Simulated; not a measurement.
**GaH (triplet): one geometry, many settings**

What do other methods and options give for GaH (triplet) at this geometry, and how long do they take?

Computed with an electronic-structure code, Gaussian basis. Level: the settings change from run to run.

11 further runs of the same task are left out: 5 that didn't finish, 6 set aside as unsound or not needed.

## 1. What is computed

The geometry is a PBE0/def2-TZVPD stationary point (not a proven minimum) of the parent state, kept for this charge and spin. No spin-orbit coupling is included. The filled d shell of Ga may be among the frozen orbitals whatever the setting's name suggests; the logs give the count.

2 atoms, charge 0, spin multiplicity 3.

Atoms are counted from 1 here; the program's logs count them from 0.

Bond lengths: Ga1–H2 1.724 Å.

## 2. MP2 on ROHF/def2-SVP

The input, in.yaml:

```yaml
crystal:
  periodic: [false, false, false]
  atoms:
    - {symbol: Ga, position_ang: [0.000000, 0.000000, 0.000000]}
    - {symbol: H, position_ang: [0.000000, 0.000000, 1.724400]}
basis:
  gaussian: {orbitals: def2-SVP, point_charges: [{charge: -0.50, position_ang: [2.661, -0.314, -0.503]}]}
magnetization: {spin_polarized: false, initial_magnetization: 2}
hamiltonian: {pseudopotentials: {relativity: scalar}}
correlation: {method: mp2, electrons: outside_noble_gas}
```

Run with:

```sh
> dft run in.yaml --threads 1 --pin off --events-out ev --progress --plain --max-ram 2393MiB
```

Output:

```text
Functional definition: HF
  name "HF"
  cite "Fock, Z. Phys. 61, 126 (1930) doi:10.1007/BF01340294"
  parent pbe
  exchange = exact_x
  correlation = 0
370 factors; integrals over basis functions are off by at most 1.6e-3 eV
mean field evaluation 1: about -52750.4229 eV, gradient 5.1e0 eV
mean field evaluation 2: about -52750.4268 eV, gradient 5.1e0 eV
mean field evaluation 4: about -52750.8298 eV, gradient 1.4e0 eV
mean field evaluation 8: about -52750.9227 eV, gradient 4.9e-2 eV
mean field evaluation 16: about -52750.8417 eV, gradient 1.8e0 eV
mean field evaluation 32: about -52750.3810 eV, gradient 4.3e-1 eV
mean field -52750.92273002 eV, -1938.5606544685 hartree, gradient 1.9e-6 eV, S^2 2.000000; 5 other end points of the search recorded, 0 dependent functions left out
mean field evaluation 64: about -52751.0297 eV, gradient 7.3e-1 eV
14 core orbitals not correlated: weight in the atoms' cores, before any rotation towards them, 1.000 or more for the frozen orbitals, at most 0.000 for the correlated occupied ones
reference -52750.92273002 eV, -1938.5606544685 hartree; 3, 1 occupied and 20, 22 virtual orbitals, 370 factors
second order -0.97611338 eV of doubles, -0.03998253 eV of singles
Total energy: -52751.93882593 eV, -1938.5979953045 hartree
Relativity: scalar
```

Run time: 0.72 s. Hardware: 1 thread of Arm Neoverse V2, shared host.

## 3. HF/cc-pVDZ

The input, in.yaml:

```yaml
crystal:
  periodic: [false, false, false]
  atoms:
    - {symbol: Ga, position_ang: [0.000000, 0.000000, 0.000000]}
    - {symbol: H, position_ang: [0.000000, 0.000000, 1.724400]}
basis:
  gaussian: {orbitals: cc-pVDZ}
magnetization: {spin_polarized: false, initial_magnetization: 2}
hamiltonian: {xc: hf}
scf: {lower_state_search: light}
output: {forces: true, orbitals: {seedname: orbitals}}
```

The command is unchanged.

Output:

```text
Functional definition: HF
  name "HF"
  cite "Fock, Z. Phys. 61, 126 (1930) doi:10.1007/BF01340294"
  parent pbe
  exchange = exact_x
  correlation = 0
366 factors; integrals over basis functions are off by at most 1.0e-3 eV
mean field evaluation 1: about -52346.2354 eV, gradient 4.6e0 eV
mean field evaluation 2: about -52346.2410 eV, gradient 4.6e0 eV
mean field evaluation 4: about -52346.6571 eV, gradient 1.0e0 eV
mean field evaluation 8: about -52346.7339 eV, gradient 1.6e-1 eV
mean field evaluation 16: about -52346.2413 eV, gradient 4.6e0 eV
mean field -52346.73463244 eV, -1923.7070158512 hartree, gradient 2.7e-5 eV, S^2 2.000000; 0 other end points of the search recorded, 0 dependent functions left out
the calculation of the forces begins
reference -52346.73463244 eV, -1923.7070158512 hartree; 17, 15 occupied and 15, 17 virtual orbitals, 366 factors
Total energy: -52346.73463244 eV, -1923.7070158512 hartree
Atom 0 at     0.000000     0.000000     0.000000 Å, force    -0.000000    -0.000000     1.561068 eV/Å
Atom 1 at     0.000000     0.000000     1.724400 Å, force     0.000000     0.000000    -1.561068 eV/Å
Dipole moment:     0.000000    -0.000000    -0.167939 e Å
```

Wall time 0.33 s (1 thread of Arm Neoverse V2, shared host).

## 4. BCCD(T) on UHF/6-31G

The input, in.yaml:

```yaml
crystal:
  periodic: [false, false, false]
  atoms:
    - {symbol: Ga, position_ang: [0.000000, 0.000000, 0.000000]}
    - {symbol: H, position_ang: [0.000000, 0.000000, 1.724400]}
basis:
  gaussian: {orbitals: 6-31G, point_charges: [{charge: -1.00, position_ang: [4.805, 0.089, -0.307]}]}
magnetization: {spin_polarized: true, initial_magnetization: 2}
correlation: {method: bccd_t, electrons: valence}
scf: {lower_state_search: off}
```

Launched as before.

Output, cut to the lines that bear on the results:

```text
Functional definition: HF
  name "HF"
  cite "Fock, Z. Phys. 61, 126 (1930) doi:10.1007/BF01340294"
  parent pbe
[...]
285 factors; integrals over basis functions are off by at most 4.6e-4 eV
[...]
mean field -52338.92359839 eV, -1923.4199656443 hartree, gradient 2.1e-6 eV, S^2 2.019090; 0 other end points of the search recorded, 0 dependent functions left out
9 core orbitals not correlated: weight in the atoms' cores, before any rotation towards them, 1.000 or more for the frozen orbitals, at most 0.000 for the correlated occupied ones
reference -52338.92359839 eV, -1923.4199656443 hartree; 8, 6 occupied and 14, 16 virtual orbitals, 285 factors
second order -5.08225418 eV of doubles, -0.00000000 eV of singles
cycle   1  -4.71739257 eV  change    3.6e-1 eV  update   5.8e-2
[...]
cycle  11  -4.97332005 eV  change   -6.5e-6 eV  update   7.6e-6
perturbative correction -0.07213269 eV, -0.0026508276 hartree
Total energy: -52343.96905113 eV, -1923.6053826126 hartree
Checks for a lower state left out: stability, starts, cluster_reference, orbital_swaps, neighbouring_geometries, increment
```

Run time: 0.42 s. Hardware: 1 thread of Arm Neoverse V2, shared host.

From the report: ⟨S²⟩ of the determinant 2.019 (pure triplet: 2.00); correlation -5.0455 eV; largest double amplitude 0.08.

## 5. BCCD(T) on UHF/def2-mTZVP

The input, in.yaml:

```yaml
crystal:
  periodic: [false, false, false]
  atoms:
    - {symbol: Ga, position_ang: [0.000000, 0.000000, 0.000000]}
    - {symbol: H, position_ang: [0.000000, 0.000000, 1.724400]}
basis:
  gaussian: {orbitals: def2-mTZVP}
magnetization: {spin_polarized: true, initial_magnetization: 2}
correlation: {method: bccd_t, electrons: outside_noble_gas, diis_vectors: 4}
scf: {omitted_lower_state_checks: [cluster_reference]}
```

Same command.

Output, cut to the lines that bear on the results:

```text
Functional definition: HF
  name "HF"
  cite "Fock, Z. Phys. 61, 126 (1930) doi:10.1007/BF01340294"
  parent pbe
[...]
366 factors; integrals over basis functions are off by at most 4.3e-4 eV
[...]
mean field -52347.67977806 eV, -1923.7417493119 hartree, gradient 1.8e-6 eV, S^2 2.025598; 2 other end points of the search recorded, 0 dependent functions left out
14 core orbitals not correlated: weight in the atoms' cores, before any rotation towards them, 0.999 or more for the frozen orbitals, at most 0.000 for the correlated occupied ones
reference -52347.67977806 eV, -1923.7417493119 hartree; 3, 1 occupied and 22, 24 virtual orbitals, 366 factors
second order -0.83812287 eV of doubles, -0.00000000 eV of singles
cycle   1  -1.08268309 eV  change   -2.4e-1 eV  update   5.4e-2
[...]
cycle  12  -1.24749226 eV  change   -2.5e-6 eV  update   1.3e-6
perturbative correction -0.02874712 eV, -0.0010564372 hartree
Total energy: -52348.95601744 eV, -1923.7886502440 hartree
Checks for a lower state left out: cluster_reference
```

It took 0.54 s on 1 thread of Arm Neoverse V2, shared host.

From the report: ⟨S²⟩ of the determinant 2.026 (pure triplet: 2.00); correlation -1.2762 eV; largest double amplitude 0.09.

## 6. CCSD on ROHF/aug-cc-pVDZ

The input, in.yaml:

```yaml
crystal:
  periodic: [false, false, false]
  atoms:
    - {symbol: Ga, position_ang: [0.000000, 0.000000, 0.000000]}
    - {symbol: H, position_ang: [0.000000, 0.000000, 1.724400]}
basis:
  gaussian: {orbitals: aug-cc-pVDZ}
magnetization: {spin_polarized: false, initial_magnetization: 2}
correlation: {method: ccsd, electrons: outside_noble_gas}
accuracy: high
scf: {omitted_lower_state_checks: [cluster_reference]}
output: {forces: true}
```

The command is unchanged.

Output, cut to the lines that bear on the results:

```text
Functional definition: HF
  name "HF"
  cite "Fock, Z. Phys. 61, 126 (1930) doi:10.1007/BF01340294"
  parent pbe
[...]
800 factors; integrals over basis functions are off by at most 4.6e-9 eV
[...]
mean field -52346.75417411 eV, -1923.7077339941 hartree, gradient 1.6e-8 eV, S^2 2.000000; 5 other end points of the search recorded, 0 dependent functions left out
14 core orbitals not correlated: weight in the atoms' cores, before any rotation towards them, 1.000 or more for the frozen orbitals, at most 0.000 for the correlated occupied ones
reference -52346.75417411 eV, -1923.7077339941 hartree; 3, 1 occupied and 28, 30 virtual orbitals, 800 factors
second order -1.03011127 eV of doubles, -0.04242690 eV of singles
cycle   1  -1.34319771 eV  change   -2.7e-1 eV  update   5.6e-2
[...]
cycle  22  -1.52596065 eV  change  -2.0e-10 eV  update  1.0e-10
[...]
Total energy: -52348.28013476 eV, -1923.7638120138 hartree
Atom 0 at     0.000000     0.000000     0.000000 Å, force     0.000000    -0.000000     0.798710 eV/Å
Atom 1 at     0.000000     0.000000     1.724400 Å, force    -0.000000     0.000000    -0.798710 eV/Å
Dipole moment:     0.000000     0.000000    -0.090535 e Å
Checks for a lower state left out: cluster_reference
```

It took 3.4 s on 1 thread of Arm Neoverse V2, shared host.

From the report: correlation -1.5260 eV; T1 0.048; largest double amplitude 0.06.

## 7. MRCISD+Q(relaxed)(2,8)/6-31G*

The input, in.yaml:

```yaml
crystal:
  periodic: [false, false, false]
  atoms:
    - {symbol: Ga, position_ang: [0.000000, 0.000000, 0.000000]}
    - {symbol: H, position_ang: [0.000000, 0.000000, 1.724400]}
basis:
  gaussian: {orbitals: "6-31G*"}
magnetization: {spin_polarized: false, initial_magnetization: 2}
hamiltonian: {pseudopotentials: {relativity: scalar}}
correlation: {method: fic_mrcisd_q_relaxed, electrons: outside_noble_gas, active_space: {window: {electrons: 2, orbitals: 8}}}
```

Launched as before.

Output, cut to the lines that bear on the results:

```text
Functional definition: HF
  name "HF"
  cite "Fock, Z. Phys. 61, 126 (1930) doi:10.1007/BF01340294"
  parent pbe
[...]
342 factors; integrals over basis functions are off by at most 3.4e-4 eV
[...]
mean field -52754.64726537 eV, -1938.6975286180 hartree, gradient 2.1e-6 eV, S^2 2.000000; 2 other end points of the search recorded, 0 dependent functions left out
reference -52754.64726537 eV, -1938.6975286180 hartree; 17, 15 occupied and 20, 22 virtual orbitals, 342 factors
state -52754.75371013 eV, -1938.7014403909 hartree
contracted CI cycle   1: correlation 0.00000000 eV, 0.0000000000 hartree, residual 6.13e0 eV
contracted CI cycle   2: correlation -1.06532024 eV, -0.0391497966 hartree, residual 1.86e0 eV
contracted CI cycle   3: correlation -1.19596130 eV, -0.0439507671 hartree, residual 8.41e-1 eV
contracted CI cycle   4: correlation -1.21998371 eV, -0.0448335744 hartree, residual 3.24e-1 eV
contracted CI cycle   5: correlation -1.22414655 eV, -0.0449865559 hartree, residual 1.53e-1 eV
contracted CI cycle   6: correlation -1.22508211 eV, -0.0450209372 hartree, residual 6.74e-2 eV
contracted CI cycle   7: correlation -1.22521950 eV, -0.0450259862 hartree, residual 2.14e-2 eV
contracted CI cycle   8: correlation -1.22523527 eV, -0.0450265658 hartree, residual 8.21e-3 eV
contracted CI cycle   9: correlation -1.22523742 eV, -0.0450266447 hartree, residual 2.63e-3 eV
contracted CI cycle  10: correlation -1.22523761 eV, -0.0450266518 hartree, residual 7.57e-4 eV
state -52754.75371013 eV, -1938.7014403909 hartree; corrected -52756.06688020 eV, -1938.7496985010 hartree
Total energy: -52756.06688020 eV, -1938.7496985010 hartree
Relativity: scalar
```

Wall time 3.4 s (1 thread of Arm Neoverse V2, shared host).

From the report: 32 determinants; active occupations 1.00, 1.00, 0.00, 0.00, 0.00, 0.00, 0.00, 0.00.

## 8. The runs in one table

Where basis and cores are those of an earlier FCI/aug-cc-pVDZ run (-52348.3303 eV), and the state is the same kind, the miss against it is given.

```
                                                       level         correlated  functions  energy (eV)  from FCI (meV)    time
MP2 on ROHF/def2-SVP (beside a point charge, relativity set)  outside noble gas         37  -52751.9388                  0.72 s
                                                  HF/cc-pVDZ                            32  -52346.7346                  0.33 s
                BCCD(T) on UHF/6-31G (beside a point charge)            valence         31  -52343.9691                  0.42 s
                                   BCCD(T) on UHF/def2-mTZVP  outside noble gas         39  -52348.9560                  0.54 s
                                    CCSD on ROHF/aug-cc-pVDZ  outside noble gas         45  -52348.2801            50.2   3.4 s
              MRCISD+Q(relaxed)(2,8)/6-31G* (relativity set)  outside noble gas         37  -52756.0669                   3.4 s
```

## 9. Outcome

| quantity | value |
| --- | --- |
| runs | 6 |
| quickest | HF/cc-pVDZ, 0.33 s |
| slowest | CCSD on ROHF/aug-cc-pVDZ, 3.4 s |

Total energies in different bases, with other cores or another treatment of relativity can't be set against each other. CCSD on ROHF/aug-cc-pVDZ took 10 times as long as HF/cc-pVDZ; the jobs differ in more than the method.
